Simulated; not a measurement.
# Al2Cu (Khatyrkite): field gradients as cell or settings change, part 2 of 4

Aim: follow the field gradients at the nuclei of Al2Cu (Khatyrkite) through further changes. The cell is an entry of the Crystallography Open Database (COD). Its positions were relaxed in an earlier run. Planned: z stretched by -3 %, ions relaxed; z stretched by -2 %, ions relaxed; z stretched by -1 %, ions relaxed; z stretched by +1 %, ions relaxed.

DFT, PBE, plane-wave PAW, default files, scalar-relativistic, frozen cores. Earlier steps stand in the parts before.

### 3 Z stretched by -2 %, ions relaxed

Contents of input.yaml:

```yaml
crystal:
  lattice:
    - [-3.0335, 3.0335, 2.38973]
    - [3.0335, -3.0335, 2.38973]
    - [3.0335, 3.0335, -2.38973]
  atoms:
    - { symbol: Al, position: [0.6581, 0.1581, 0.8162] }
    - { symbol: Al, position: [0.1581, 0.3419, 0.5] }
    - { symbol: Al, position: [0.3419, 0.8419, 0.1838] }
    - { symbol: Al, position: [0.8419, 0.6581, 0.5] }
    - { symbol: Cu, position: [0.25, 0.25, 0.0] }
    - { symbol: Cu, position: [0.75, 0.75, 0.0] }
kpoints:
  mp_grid: { grid: [12, 12, 12] }
scf:
  occupations: { method: fermi_dirac, width: 0.05 }
hamiltonian:
  xc: pbe
  pseudopotentials: { kind: paw, frozen_core: stored }
output:
  forces: true
  stress: true
  populations: true
  efg: { quadrupole_moments_barn: { Al: 0.1466, Cu: -0.22 } }
relax:
  f_tol: 0.02
  max_steps: 60
```

Run with:

```bash
$ dft run input.yaml --threads 1 --pin off --max-ram 3072MiB --backend cpu --events-out ev --progress --plain --runs-dir out
```

What it wrote:

```text
Warning: output.stress: scf.convergence.dr2_threshold = 1e-7 eV (the SCF's general default) is looser than the 6e-10 eV advised for a printed stress (1e-10 eV for each atom of the cell: 6). What an SCF threshold leaves in a stress goes as its square root, and in the free energy as the threshold itself, and one threshold admits the most on a small cell: of the crystals measured, under no hybrid functional and no lock of the moments, on runs that ended without the residual-converged pass, on stresses that held no estimate of that error, the worst erred by over 100 MPa in a component at 1e-7 eV an atom and by under 5 at 1e-10. Every solve of this run answers to scf.convergence.dr2_threshold, and the tensor of one is reported: a single SCF on the reported geometry and on this run's grids (its basis.xc_grid and basis.ecutrho_ratio typed), with scf.convergence.dr2_threshold at 6e-10 eV or tighter, prints it and tightens no other solve. Else set scf.convergence.dr2_threshold to 6e-10 eV or tighter. The threshold is an SCF's pass mark: one that does not reach it within its budget of iterations ends unconverged, or closes short of it on a stop that the run arms, and scf.convergence.dr2_threshold's page says what that costs each kind of run
Warning: RAYON_NUM_THREADS=1 ignored (pool sized by the plan → 1); use --threads N
Engine: dft, x86_64-unknown-linux-gnu
Pseudopotentials: kind: paw
Pseudopotential: Al, paw, valence charge 3, recommended cutoff 420 eV (normal), Al.paw
Pseudopotential: Cu, paw, valence charge 19, recommended cutoff 420 eV (normal), Cu.paw
Functional definition: PBE
  parameter kappa = 0.804
  parameter beta = 0.06672455060314922
  exchange = pbe_x(kappa = kappa, mu = beta*pi^2/3)
  correlation = pbe_c(beta = beta)
Crystal: 6 atoms, lattice volume = 87.962 Å³
Basis set: ecut = 420 eV, 1695 PW (Γ), exchange–correlation on 72×72×72 points (8 copies of the dense FFT grid, shifted against one another)
Bands: 31, of which v1, the nominal top of the filled ones, is band 25 counted from 1 (24 counted from 0)
Symmetry: 16 space group operations
Space group: I4/mcm (ITA 140), of the structure as read, at distance tolerance 4.4e-5 Å
k-points: 163 of 1728
Non-local potential: Al, projectors of the file, l = 0: 2, l = 1: 2, l = 2: 1
Non-local potential: Cu, projectors of the file, l = 0: 3, l = 1: 2, l = 2: 3, l = 3: 1
PAW form: soft (Blöchl's): semilocal exchange-correlation on the pseudo side does not see the compensation charge
PAW one-centre angular grid: Al, 110 points (default); XC on 64 Gauss nodes
PAW one-centre angular grid: Cu, 590 points (default); XC on 64 Gauss nodes
Initial density: superposition of atomic densities (neutral atoms: chi_scale 0, normalization atom), corrected by the library's trained network
Initial wavefunctions: pseudopotential atomic-orbital guess
Functional: x = pbe(κ = 0.804, μ = 0.2195149727645171), c = pbe(β = 0.06672455060314922)
SCF iter   1: F=—  HF=-15401.321488 eV  |F-HF|=—  |Δ(HF+E_count)|=         —  Δρ=5.08e-3  dr2=1.96e-2  ethr=1.77e-3  ⟨swp⟩=8.1  Hψ=25620  notcnv=0  defer=9
preconditioner: auto → Kerker (q_TF=auto, 2.483 Å⁻¹)  [metal: Δε(μ)=0.008 eV  Ē_g=7.213 eV  σ=0.050 eV  W_gap=0.04  n_scr=16 (ndim 8)  ℏωp=23.1 eV  f_vac=0.000  D(μ)=2.14/eV (n_scr^D=16)]
SCF iter   2: F=—  HF=-15401.320313 eV  |F-HF|=—  |Δ(HF+E_count)|=   1.17e-3  Δρ=1.31e-3  dr2=1.60e-3  ethr=3.92e-5  ⟨swp⟩=2.2  Hψ=8905  notcnv=0  defer=78
SCF iter   3: F=—  HF=-15401.319907 eV  |F-HF|=—  |Δ(HF+E_count)|=   4.06e-4  Δρ=8.81e-4  dr2=1.28e-3  ethr=3.21e-6  ⟨swp⟩=2.1  Hψ=7156  notcnv=0  defer=78
SCF iter   4: F=—  HF=-15401.319743 eV  |F-HF|=—  |Δ(HF+E_count)|=   1.64e-4  Δρ=1.49e-4  dr2=5.34e-5  ethr=2.56e-6  ⟨swp⟩=2.4  Hψ=6663  notcnv=0  defer=78
SCF iter   5: F=—  HF=-15401.319738 eV  |F-HF|=—  |Δ(HF+E_count)|=   4.18e-6  Δρ=1.47e-4  dr2=1.14e-5  ethr=1.07e-7  ⟨swp⟩=2.1  Hψ=7303  notcnv=0  defer=78
SCF iter   6: F=-15401.319736 eV  HF=-15401.319736 eV  |F-HF|=1.18e-7  |Δ(HF+E_count)|=   2.34e-6  Δρ=1.23e-5  dr2=1.44e-7  ethr=2.00e-8  ⟨swp⟩=3.9  Hψ=14779  notcnv=0
SCF 1 converged in 6 iterations: F = -15401.319736 eV  dr2 = 1.44e-7
relax step   1: F+E_penalty+E_count = -15401.31973598 eV  Δ(F+E_penalty+E_count) = +0.000e0 eV  max|allowed force component| = 3.203e-2 eV/Å  Δτ_max = 0.0000 Å  (6 SCF iters, dr2 threshold 1.00e-5 eV, accepted)
Initial density: handed on by an earlier stage of this run
Initial wavefunctions: those handed on with the density
iter 1 solved again at ethr=3.93e-7 eV; its pass at ethr=3.10e-3 eV (dr2=1.96e-4 eV) is discarded
SCF iter   1: F=—  HF=-15401.320319 eV  |F-HF|=—  |Δ(HF+E_count)|=         —  Δρ=3.03e-4  dr2=2.00e-4  ethr=3.93e-7  ⟨swp⟩=1.9  Hψ=15047  notcnv=0  defer=126
preconditioner: auto → Kerker (q_TF=auto, 2.483 Å⁻¹)  [metal: Δε(μ)=0.002 eV  Ē_g=7.169 eV  σ=0.050 eV  W_gap=0.01  n_scr=16 (ndim 8)  ℏωp=23.1 eV  f_vac=0.000  D(μ)=2.15/eV (n_scr^D=16)]
SCF iter   2: F=—  HF=-15401.320286 eV  |F-HF|=—  |Δ(HF+E_count)|=   3.31e-5  Δρ=1.97e-4  dr2=8.79e-5  ethr=3.93e-7  ⟨swp⟩=1.0  Hψ=4934  notcnv=0  defer=126
SCF iter   3: F=—  HF=-15401.320246 eV  |F-HF|=—  |Δ(HF+E_count)|=   4.05e-5  Δρ=3.08e-5  dr2=9.50e-7  ethr=1.76e-7  ⟨swp⟩=2.0  Hψ=7461  notcnv=0  defer=126
SCF iter   4: F=—  HF=-15401.320246 eV  |F-HF|=—  |Δ(HF+E_count)|=   2.14e-8  Δρ=3.78e-5  dr2=6.62e-7  ethr=1.90e-9  ⟨swp⟩=2.3  Hψ=8206  notcnv=0  defer=126
iter 5 did not close the SCF: its close was put off for the readings that it lacked (scf_convergence_deferred on its scf_iter line)
SCF iter   5: F=-15401.320245 eV  HF=-15401.320245 eV  |F-HF|=9.92e-9  |Δ(HF+E_count)|=   1.73e-7  Δρ=4.11e-6  dr2=1.96e-8  ethr=1.32e-9  ⟨swp⟩=2.0  Hψ=7083  notcnv=0  defer=126
SCF iter   6: F=-15401.320245 eV  HF=-15401.320245 eV  |F-HF|=5.46e-10  |Δ(HF+E_count)|=   2.42e-9  Δρ=1.24e-6  dr2=1.29e-9  ethr=3.93e-11  ⟨swp⟩=2.0  Hψ=14547  notcnv=0
SCF 2 converged in 6 iterations: F = -15401.320245 eV  dr2 = 1.29e-9
relax step   2: F+E_penalty+E_count = -15401.32024544 eV  Δ(F+E_penalty+E_count) = -5.095e-4 eV  max|allowed force component| = 3.427e-3 eV/Å  Δτ_max = 0.0051 Å  (6 SCF iters, accepted)
NSCF: frozen V_eff on 163 k-points
the band table was solved once a step of the walk had ended and its energy, with any forces and stress, was formed, with the checks that follow a solve (21022 applications of the Hamiltonian). They found nothing against the state; the energy, forces and stress were not computed again (output.eigenvalues in the input reference)
SCF converged after 6 iterations
Free energy (F): -15401.320245 eV
Harris-Foulkes:  -15401.320245 eV  (|F-HF|=5.46e-10)
Internal energy: -15401.302801 eV  (E = F + TS)
E sigma→0 (E₀):  -15401.311523 eV
Entropy (-TS):   -0.017444 eV (-2.907 meV/atom)
Fermi energy:    10.586264 eV
--- Per-component energies (eV) ---
  E_band       = -921.733264
  E_kinetic    = 692.427457
  E_local      = -12457.222003  (includes V_loc(G=0)·N_el)
  E_nonlocal   = 808.743735
  E_hartree    = 5642.505655
  E_xc         = -340.849573
  E_vxc        = -350.795914  (∫ρ·V_xc dr)
  E_paw        = -5184.961381  (= ΣΔE_a)
  E_vpaw       = -899.896111  (= ΣTr[D̂ρ^β])
  E_aug_tail   = 0.000584  (compensation charges beyond the density's cutoff)
  E_ewald      = -4561.947276
  E_smearing   = -0.017444  (= −TS)
  E_closure    = 0.000000  (closes the sum)
  Σ components = -15401.320245   (vs F -15401.320245, Δ=0.00e0)
--- Forces (eV/Å), atoms counted from 1 ---
  atom   1  Al    -0.00342700    -0.00342700    -0.00000000
  atom   2  Al     0.00342700    -0.00342700     0.00000000
  atom   3  Al     0.00342700     0.00342700     0.00000000
  atom   4  Al    -0.00342700     0.00342700     0.00000000
  atom   5  Cu    -0.00000000     0.00000000     0.00000000
  atom   6  Cu    -0.00000000     0.00000000     0.00000000
  max |Σ_I F_I| component: 2.60e-17 eV/Å
--- Stress (GPa, compression-positive) ---
        0.922682       0.000000       0.000000
        0.000000       0.922682       0.000000
       -0.000000      -0.000000       3.432240
  P = ⅓ Tr σ = 1.7592 GPa (17.592 kbar)
--- PAW observables at the nuclei: V_zz in 10²¹ V/m², potentials from the cell's mean, atoms counted from 1 ---
  atom   1  Al V_zz =    -0.670866   η = 0.5239   by run symmetry: allowed   C_q = -2.3781 MHz
            electrostatic potential = -1231.642347 V   contact ρ = none
  atom   2  Al V_zz =    -0.670866   η = 0.5239   by run symmetry: allowed   C_q = -2.3781 MHz
            electrostatic potential = -1231.642347 V   contact ρ = none
  atom   3  Al V_zz =    -0.670866   η = 0.5239   by run symmetry: allowed   C_q = -2.3781 MHz
            electrostatic potential = -1231.642347 V   contact ρ = none
  atom   4  Al V_zz =    -0.670866   η = 0.5239   by run symmetry: allowed   C_q = -2.3781 MHz
            electrostatic potential = -1231.642347 V   contact ρ = none
  atom   5  Cu V_zz =    -3.317261   η = 0.0000   by run symmetry: allowed   C_q = +17.6464 MHz
            electrostatic potential = -3756.114650 V   contact ρ = none
  atom   6  Cu V_zz =    -3.317261   η = 0.0000   by run symmetry: allowed   C_q = +17.6464 MHz
            electrostatic potential = -3756.114650 V   contact ρ = none
--- Band table (eV; the first three rows and the last of 163) ---
  k-point 0: bands = ["-103.1483", "-103.1368", "-60.5212", "-60.5212", "-60.5203", "-60.5102", "-60.5102", "-60.4015", "-0.2925", "5.1993", "5.3837", "5.4389", "5.4389", "6.3607", "6.5380", "6.8439", "7.1595", "7.4516", "7.4516", "7.5139", "7.5139", "8.4353", "9.3456", "9.4414", "9.4414", "9.7354", "10.3412", "10.5969", "12.1996", "12.1996", "12.4574"]
  k-point 1: bands = ["-103.1483", "-103.1368", "-60.5212", "-60.5212", "-60.5203", "-60.5102", "-60.5102", "-60.4015", "-0.2358", "5.1100", "5.3632", "5.4265", "5.4565", "6.3242", "6.5477", "6.8228", "7.0158", "7.1012", "7.4511", "7.4516", "7.5985", "8.8188", "9.1945", "9.2078", "9.5163", "9.9332", "10.4097", "10.9358", "12.3677", "12.4126", "12.5657"]
  k-point 2: bands = ["-103.1483", "-103.1368", "-60.5212", "-60.5212", "-60.5203", "-60.5102", "-60.5102", "-60.4015", "-0.0659", "4.6907", "5.3783", "5.3929", "5.5070", "6.2411", "6.5160", "6.5764", "6.7301", "7.0036", "7.4500", "7.4516", "7.8233", "8.7774", "8.8889", "9.0521", "9.6850", "9.9799", "11.1788", "11.6281", "12.8056", "12.8958", "12.9324"]
  k-point 162: bands = ["-103.1483", "-103.1368", "-60.5212", "-60.5212", "-60.5203", "-60.5102", "-60.5102", "-60.4015", "3.4761", "3.5143", "3.6750", "3.6750", "5.3038", "5.7339", "5.7339", "6.1015", "6.1830", "6.4544", "6.5055", "6.8166", "7.2133", "7.4454", "7.4454", "8.8799", "13.2123", "13.5502", "13.5502", "13.9276", "14.7720", "15.4614", "15.4614"]
--- Relaxed structure (2 steps of the walk, 2 accepted, 0 SCFs on fresh bases) ---
  F+E_penalty+E_count = -15401.32024544 eV   max|allowed force component| = 3.427e-3 eV/Å
  atoms:
    - { symbol: Al, position: [0.6575113805649244, 0.15751138056492445, 0.8150227611298488] }
    - { symbol: Al, position: [0.15751138056492445, 0.3424886194350756, 0.5] }
    - { symbol: Al, position: [0.3424886194350757, 0.8424886194350757, 0.18497723887015113] }
    - { symbol: Al, position: [0.8424886194350756, 0.6575113805649244, 0.5] }
    - { symbol: Cu, position: [0.25, 0.25, -4.7654619965298793e-20] }
    - { symbol: Cu, position: [0.75, 0.75, -4.7654619965298793e-20] }
--- Löwdin populations: 6 sites ---
  site symbol       q [e]
     0     Al      3.2337
     1     Al      3.2337
     2     Al      3.2337
     3     Al      3.2337
     4     Cu     18.3618
     5     Cu     18.3618
  spilling = 0.006827 (of n_electrons = 50.000000)
```

It took 1.7 min on 1 thread of Intel Xeon at 2.50GHz (Skylake/Cascade Lake), shared host; peak memory 0.7 GiB.

Relaxation path:

```tsv
step	energy change (eV)	largest force component (eV/Å)
1	0.0000	0.032
2	-0.0005	0.003
```

Atom 4 and its like (Al) moved farthest, 0.005 Å; the mean move was 0.003 Å.

State: no gap over 0.1 eV on the mesh, largest force 0.005 eV/Å, pressure 1.8 GPa.

Against step 2 (V_zz in 10²¹ V/m²):

```tsv
site	atoms	V_zz, step 2	V_zz, step 3	η, step 2	η, step 3
Al	1, 2, 3, …	-0.64	-0.67	0.43	0.52
Cu	5, 6	-3.62	-3.32	0.00	0.00
```

The sizes of the gradients above 0.15 moved by 8 % at Cu (-3.62 to -3.32). With rigid cores the core electrons don't respond to the crystal's field.

(Part 2 of 4 ends here.)
